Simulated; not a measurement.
Input file:

```yaml
accuracy: low
crystal:
  lattice:
    - [5.3604, 0.0, 0.0]
    - [0.0, 5.3604, 0.0]
    - [0.0, 0.0, 15.0203]
  atoms:
    - { symbol: Ca, position: [0.0, 0.0, 0.0665766] }
    - { symbol: F, position: [0.25, 0.75, 0.3342343] }
    - { symbol: F, position: [0.25, 0.25, 0.3342343] }
    - { symbol: Ca, position: [0.0, 0.5, 0.2450151] }
    - { symbol: F, position: [0.25, 0.25, 0.1557958] }
    - { symbol: F, position: [0.25, 0.75, 0.1557958] }
    - { symbol: Ca, position: [0.5, 0.0, 0.2450151] }
    - { symbol: F, position: [0.75, 0.75, 0.1557958] }
    - { symbol: F, position: [0.75, 0.25, 0.1557958] }
    - { symbol: Ca, position: [0.5, 0.5, 0.0665766] }
    - { symbol: F, position: [0.75, 0.25, 0.3342343] }
    - { symbol: F, position: [0.75, 0.75, 0.3342343] }
basis:
  ecutwfc: 420.0
kpoints:
  mp_grid: { grid: [2, 2, 1] }
hamiltonian:
  xc: pbesol
  pseudopotentials: { kind: paw, paw: { folder: soft_1 } }
scf:
  occupations: { method: fermi_dirac, width: 0.05 }
  lower_state_search: "off"
relax:
  f_tol: 0.08
  max_steps: 25
  adjacent_minimum: "off"
  constraints: [{ sites: [0, 9] }]
output:
  write_density: true
  write_potential: true
  elf: true
  volumetric_format: npy
```

Launched with:

```bash
$ dft run input.yaml --threads 1 --pin off --max-ram 3072MiB --backend cpu --events-out ev --progress --plain --runs-dir out
```

Hardware: 1 thread of Arm Neoverse V2, with other jobs on the host.

Roughly how long does this run take, and how much memory?

28 s, with a peak of 0.53 GiB, for 6 ionic steps.
